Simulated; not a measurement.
# GaC (quartet): correlated methods under varied settings at distance C1–Ga2 = 2.490 Å

Aim: run GaC (quartet) at one geometry under a spread of methods and options, and see what each costs and gives.

Program: an electronic-structure code, Gaussian basis. Level of theory: the settings change from run to run. These are calculated values, not measurements.

21 further runs of the same task are left out: 2 for a known fault of the program, 15 that didn't finish, 4 set aside as unsound or not needed.

## (1) The geometry

The geometry derives from a PBE0/def2-TZVP stationary point (not a proven minimum). One bond is set to the value named and the two fragments are kept rigid. No spin-orbit coupling is included. The filled d shell of Ga may be among the frozen orbitals whatever the setting's name suggests; the logs give the count.

2 atoms, charge 0, spin multiplicity 4.

Atoms are counted from 1 here; the program's logs count them from 0.

No contacts short enough for the rule that draws bonds.

## (2) HF/cc-pVDZ

in.yaml

```yaml
crystal:
  periodic: [false, false, false]
  atoms:
    - {symbol: C, position_ang: [0.000000, 0.000000, 0.000000]}
    - {symbol: Ga, position_ang: [0.000000, 0.000000, 2.490000]}
basis:
  gaussian: {orbitals: cc-pVDZ}
magnetization: {spin_polarized: false, initial_magnetization: 3}
hamiltonian: {xc: hf}
output: {forces: true, orbitals: {seedname: orbitals}}
```

On the command line:

```console
> dft run in.yaml --threads 1 --pin off --events-out ev --progress --plain --max-ram 2393MiB
```

Standard output:

```text
Functional definition: HF
  name "HF"
  cite "Fock, Z. Phys. 61, 126 (1930) doi:10.1007/BF01340294"
  parent pbe
  exchange = exact_x
  correlation = 0
457 factors; integrals over basis functions are off by at most 6.2e-4 eV
mean field evaluation 1: about -53358.7793 eV, gradient 7.9e0 eV
mean field evaluation 2: about -53358.7806 eV, gradient 7.9e0 eV
mean field evaluation 4: about -53359.5737 eV, gradient 3.7e0 eV
mean field evaluation 8: about -53359.7361 eV, gradient 1.8e-1 eV
mean field evaluation 16: about -53357.5546 eV, gradient 1.9e0 eV
mean field -53359.73698139 eV, -1960.9341655375 hartree, gradient 1.1e-5 eV, S^2 3.750000; 0 other end points of the search recorded, 0 dependent functions left out
the calculation of the forces begins
reference -53359.73698139 eV, -1960.9341655375 hartree; 20, 17 occupied and 21, 24 virtual orbitals, 457 factors
Total energy: -53359.73698139 eV, -1960.9341655375 hartree
Atom 0 at     0.000000     0.000000     0.000000 Å, force     0.000000    -0.000000     2.052197 eV/Å
Atom 1 at     0.000000     0.000000     2.490000 Å, force     0.000000    -0.000000    -2.052197 eV/Å
Dipole moment:    -0.000000     0.000000     0.911478 e Å
```

It took 0.48 s on 1 thread of Arm Neoverse V2, shared host.

## (3) CCSD on ROHF/cc-pVDZ

in.yaml: that of step 2 with these lines changed.

```diff
@@ -8,3 +8,3 @@
 magnetization: {spin_polarized: false, initial_magnetization: 3}
-hamiltonian: {xc: hf}
-output: {forces: true, orbitals: {seedname: orbitals}}
+correlation: {method: ccsd, electrons: all}
+scf: {omitted_lower_state_checks: [cluster_reference]}
```

The command is unchanged.

Standard output:

```text
Functional definition: HF
  name "HF"
  cite "Fock, Z. Phys. 61, 126 (1930) doi:10.1007/BF01340294"
  parent pbe
  exchange = exact_x
  correlation = 0
these checks for a lower state are left out or cut short: cluster_reference
457 factors; integrals over basis functions are off by at most 6.2e-4 eV
mean field evaluation 1: about -53358.7793 eV, gradient 7.9e0 eV
mean field evaluation 2: about -53358.7806 eV, gradient 7.9e0 eV
mean field evaluation 4: about -53359.5737 eV, gradient 3.7e0 eV
mean field evaluation 8: about -53359.7361 eV, gradient 1.8e-1 eV
mean field evaluation 16: about -53357.5926 eV, gradient 2.9e-1 eV
mean field evaluation 32: about -53357.5928 eV, gradient 2.6e-6 eV
mean field -53359.73698139 eV, -1960.9341655375 hartree, gradient 2.5e-6 eV, S^2 3.750000; 3 other end points of the search recorded, 0 dependent functions left out
reference -53359.73698139 eV, -1960.9341655375 hartree; 20, 17 occupied and 21, 24 virtual orbitals, 457 factors
second order -3.51476131 eV of doubles, -0.03290675 eV of singles
cycle   1  -4.06389523 eV  change   -5.2e-1 eV  update   8.8e-2
cycle   2  -4.32903846 eV  change   -2.7e-1 eV  update   3.8e-2
cycle   3  -4.39072776 eV  change   -6.2e-2 eV  update   2.5e-2
cycle   4  -4.39598210 eV  change   -5.3e-3 eV  update   1.3e-2
cycle   5  -4.40463177 eV  change   -8.6e-3 eV  update   6.4e-3
cycle   6  -4.40513432 eV  change   -5.0e-4 eV  update   2.4e-3
cycle   7  -4.40566618 eV  change   -5.3e-4 eV  update   1.1e-3
cycle   8  -4.40595054 eV  change   -2.8e-4 eV  update   4.4e-4
cycle   9  -4.40581047 eV  change    1.4e-4 eV  update   1.4e-4
cycle  10  -4.40576814 eV  change    4.2e-5 eV  update   5.4e-5
cycle  11  -4.40577789 eV  change   -9.7e-6 eV  update   2.7e-5
Total energy: -53364.14275929 eV, -1961.0960748886 hartree
Checks for a lower state left out: cluster_reference
```

It took 1.4 s on 1 thread of Arm Neoverse V2, shared host.

From the report: correlation -4.4058 eV; T1 0.020; largest double amplitude 0.07.

## (4) BCCD(T) on UHF/cc-pVDZ

in.yaml

```yaml
crystal:
  periodic: [false, false, false]
  atoms:
    - {symbol: C, position_ang: [0.000000, 0.000000, 0.000000]}
    - {symbol: Ga, position_ang: [0.000000, 0.000000, 2.490000]}
basis:
  gaussian: {orbitals: cc-pVDZ}
magnetization: {spin_polarized: true, initial_magnetization: 3}
correlation: {method: bccd_t, electrons: outside_noble_gas}
```

Same command.

Standard output:

```text
Functional definition: HF
  name "HF"
  cite "Fock, Z. Phys. 61, 126 (1930) doi:10.1007/BF01340294"
  parent pbe
  exchange = exact_x
  correlation = 0
457 factors; integrals over basis functions are off by at most 6.2e-4 eV
mean field evaluation 1: about -53358.5567 eV, gradient 1.0e1 eV
mean field evaluation 2: about -53358.5578 eV, gradient 1.0e1 eV
mean field evaluation 4: about -53359.7116 eV, gradient 1.5e0 eV
mean field evaluation 8: about -53359.7984 eV, gradient 1.0e-1 eV
mean field evaluation 16: about -53359.7657 eV, gradient 7.7e-1 eV
mean field evaluation 32: about -53355.1674 eV, gradient 3.7e-1 eV
mean field evaluation 64: about -53354.4968 eV, gradient 2.0e0 eV
mean field evaluation 96: about -53357.7859 eV, gradient 2.9e-1 eV
mean field evaluation 128: about -53353.8765 eV, gradient 1.1e-1 eV
mean field evaluation 160: about -53354.4182 eV, gradient 6.1e0 eV
mean field evaluation 192: about -53357.7046 eV, gradient 2.7e0 eV
mean field evaluation 224: about -53356.9597 eV, gradient 6.7e0 eV
mean field evaluation 256: about -53354.8363 eV, gradient 5.8e0 eV
mean field -53359.79868802 eV, -1960.9364332142 hartree, gradient 2.2e-6 eV, S^2 3.761747; 7 other end points of the search recorded, 0 dependent functions left out
determinant -53359.79868802 eV, -1960.9364332142 hartree, with singles and doubles -53363.47297658 eV, -1961.0714608281 hartree
determinant -53357.81903982 eV, -1960.8636824848 hartree, with singles and doubles -53361.16673322 eV, -1960.9867079480 hartree
determinant -53357.80162039 eV, -1960.8630423322 hartree, with singles and doubles -53361.21894543 eV, -1960.9886267113 hartree
determinant -53355.13245432 eV, -1960.7649522884 hartree, with singles and doubles -53358.15080838 eV, -1960.8758747544 hartree
15 core orbitals not correlated: weight in the atoms' cores, before any rotation towards them, 0.999 or more for the frozen orbitals, at most 0.000 for the correlated occupied ones
reference -53359.79868802 eV, -1960.9364332142 hartree; 5, 2 occupied and 21, 24 virtual orbitals, 457 factors
second order -2.81742785 eV of doubles, -0.00000000 eV of singles
cycle   1  -3.65886774 eV  change    1.5e-2 eV  update   1.7e-2
cycle   2  -3.65772401 eV  change    1.1e-3 eV  update   4.6e-3
cycle   3  -3.65408821 eV  change    3.6e-3 eV  update   3.2e-3
cycle   4  -3.65354929 eV  change    5.4e-4 eV  update   1.6e-3
cycle   5  -3.65389878 eV  change   -3.5e-4 eV  update   9.3e-4
cycle   6  -3.65372960 eV  change    1.7e-4 eV  update   5.4e-4
cycle   7  -3.65366078 eV  change    6.9e-5 eV  update   2.0e-4
cycle   8  -3.65361311 eV  change    4.8e-5 eV  update   7.1e-5
cycle   9  -3.65359130 eV  change    2.2e-5 eV  update   2.7e-5
cycle  10  -3.65358873 eV  change    2.6e-6 eV  update   1.2e-5
cycle  11  -3.65359154 eV  change   -2.8e-6 eV  update   5.8e-6
perturbative correction -0.14857238 eV, -0.0054599342 hartree
Total energy: -53363.60085194 eV, -1961.0761601610 hartree
```

Wall time 2.2 s (1 thread of Arm Neoverse V2, shared host).

From the report: ⟨S²⟩ of the determinant 3.762 (pure quartet: 3.75); correlation -3.8022 eV; largest double amplitude 0.07.

## (5) HF/cc-pVDZ

in.yaml

```yaml
crystal:
  periodic: [false, false, false]
  atoms:
    - {symbol: C, position_ang: [0.000000, 0.000000, 0.000000]}
    - {symbol: Ga, position_ang: [0.000000, 0.000000, 2.490000]}
basis:
  gaussian: {orbitals: cc-pVDZ}
magnetization: {spin_polarized: false, initial_magnetization: 3}
hamiltonian: {xc: hf}
output: {orbitals: {seedname: orbitals}}
```

The command is unchanged.

Standard output:

```text
Functional definition: HF
  name "HF"
  cite "Fock, Z. Phys. 61, 126 (1930) doi:10.1007/BF01340294"
  parent pbe
  exchange = exact_x
  correlation = 0
457 factors; integrals over basis functions are off by at most 6.2e-4 eV
mean field evaluation 1: about -53358.7793 eV, gradient 7.9e0 eV
mean field evaluation 2: about -53358.7806 eV, gradient 7.9e0 eV
mean field evaluation 4: about -53359.5737 eV, gradient 3.7e0 eV
mean field evaluation 8: about -53359.7361 eV, gradient 1.8e-1 eV
mean field evaluation 16: about -53357.5546 eV, gradient 1.9e0 eV
mean field -53359.73698139 eV, -1960.9341655375 hartree, gradient 1.1e-5 eV, S^2 3.750000; 0 other end points of the search recorded, 0 dependent functions left out
reference -53359.73698139 eV, -1960.9341655375 hartree; 20, 17 occupied and 21, 24 virtual orbitals, 457 factors
Total energy: -53359.73698139 eV, -1960.9341655375 hartree
```

It took 0.33 s on 1 thread of Arm Neoverse V2, shared host.

## (6) BCCD(T) on ROHF/cc-pVDZ

in.yaml

```yaml
crystal:
  periodic: [false, false, false]
  atoms:
    - {symbol: C, position_ang: [0.000000, 0.000000, 0.000000]}
    - {symbol: Ga, position_ang: [0.000000, 0.000000, 2.490000]}
basis:
  gaussian: {orbitals: cc-pVDZ, point_charges: [{charge: 0.50, position_ang: [3.959, -0.367, -0.378]}]}
magnetization: {spin_polarized: false, initial_magnetization: 3}
correlation: {method: bccd_t, electrons: outside_noble_gas}
scf: {lower_state_search: off}
output: {forces: true}
```

Same command.

Standard output:

```text
Functional definition: HF
  name "HF"
  cite "Fock, Z. Phys. 61, 126 (1930) doi:10.1007/BF01340294"
  parent pbe
  exchange = exact_x
  correlation = 0
these checks for a lower state are left out or cut short: starts, cluster_reference, orbital_swaps, neighbouring_geometries, increment
457 factors; integrals over basis functions are off by at most 6.2e-4 eV
mean field evaluation 1: about -53358.8777 eV, gradient 8.6e0 eV
mean field evaluation 2: about -53358.8790 eV, gradient 8.6e0 eV
mean field evaluation 4: about -53359.7143 eV, gradient 3.9e0 eV
mean field evaluation 8: about -53359.8845 eV, gradient 2.1e-1 eV
mean field -53359.88566565 eV, -1960.9396295832 hartree, gradient 2.5e-6 eV, S^2 3.750000; 0 other end points of the search recorded, 0 dependent functions left out
15 core orbitals not correlated: weight in the atoms' cores, before any rotation towards them, 0.999 or more for the frozen orbitals, at most 0.000 for the correlated occupied ones
reference -53359.88566565 eV, -1960.9396295832 hartree; 5, 2 occupied and 21, 24 virtual orbitals, 457 factors
second order -2.84040951 eV of doubles, -0.03080641 eV of singles
cycle   1  -3.44099334 eV  change   -5.7e-1 eV  update   8.2e-2
cycle   2  -3.66554422 eV  change   -2.2e-1 eV  update   3.6e-2
cycle   3  -3.70974255 eV  change   -4.4e-2 eV  update   2.3e-2
cycle   4  -3.70410574 eV  change    5.6e-3 eV  update   1.3e-2
cycle   5  -3.70497525 eV  change   -8.7e-4 eV  update   6.6e-3
cycle   6  -3.70259944 eV  change    2.4e-3 eV  update   2.5e-3
cycle   7  -3.70166162 eV  change    9.4e-4 eV  update   1.0e-3
cycle   8  -3.70220779 eV  change   -5.5e-4 eV  update   4.9e-4
cycle   9  -3.70170875 eV  change    5.0e-4 eV  update   1.8e-4
cycle  10  -3.70177177 eV  change   -6.3e-5 eV  update   7.9e-5
cycle  11  -3.70178660 eV  change   -1.5e-5 eV  update   3.8e-5
cycle  12  -3.70177964 eV  change    7.0e-6 eV  update   1.7e-5
cycle  13  -3.70177380 eV  change    5.8e-6 eV  update   8.6e-6
cycle  14  -3.70177204 eV  change    1.8e-6 eV  update   4.0e-6
cycle  15  -3.70177219 eV  change   -1.5e-7 eV  update   2.0e-6
cycle  16  -3.70177319 eV  change   -1.0e-6 eV  update   1.1e-6
perturbative correction -0.14076775 eV, -0.0051731196 hartree
the calculation of the forces begins
Total energy: -53363.72820659 eV, -1961.0808403582 hartree
Atom 0 at     0.000000     0.000000     0.000000 Å, force     0.180008    -0.016687     1.952599 eV/Å
Atom 1 at     0.000000     0.000000     2.490000 Å, force    -0.087047     0.008069    -1.906727 eV/Å
Dipole moment:    -0.092032     0.008531     0.862210 e Å
Checks for a lower state left out: starts, cluster_reference, orbital_swaps, neighbouring_geometries, increment
```

Wall time 1.4 s (1 thread of Arm Neoverse V2, shared host).

From the report: correlation -3.8425 eV; largest double amplitude 0.07.

[end of part 1 of 2]
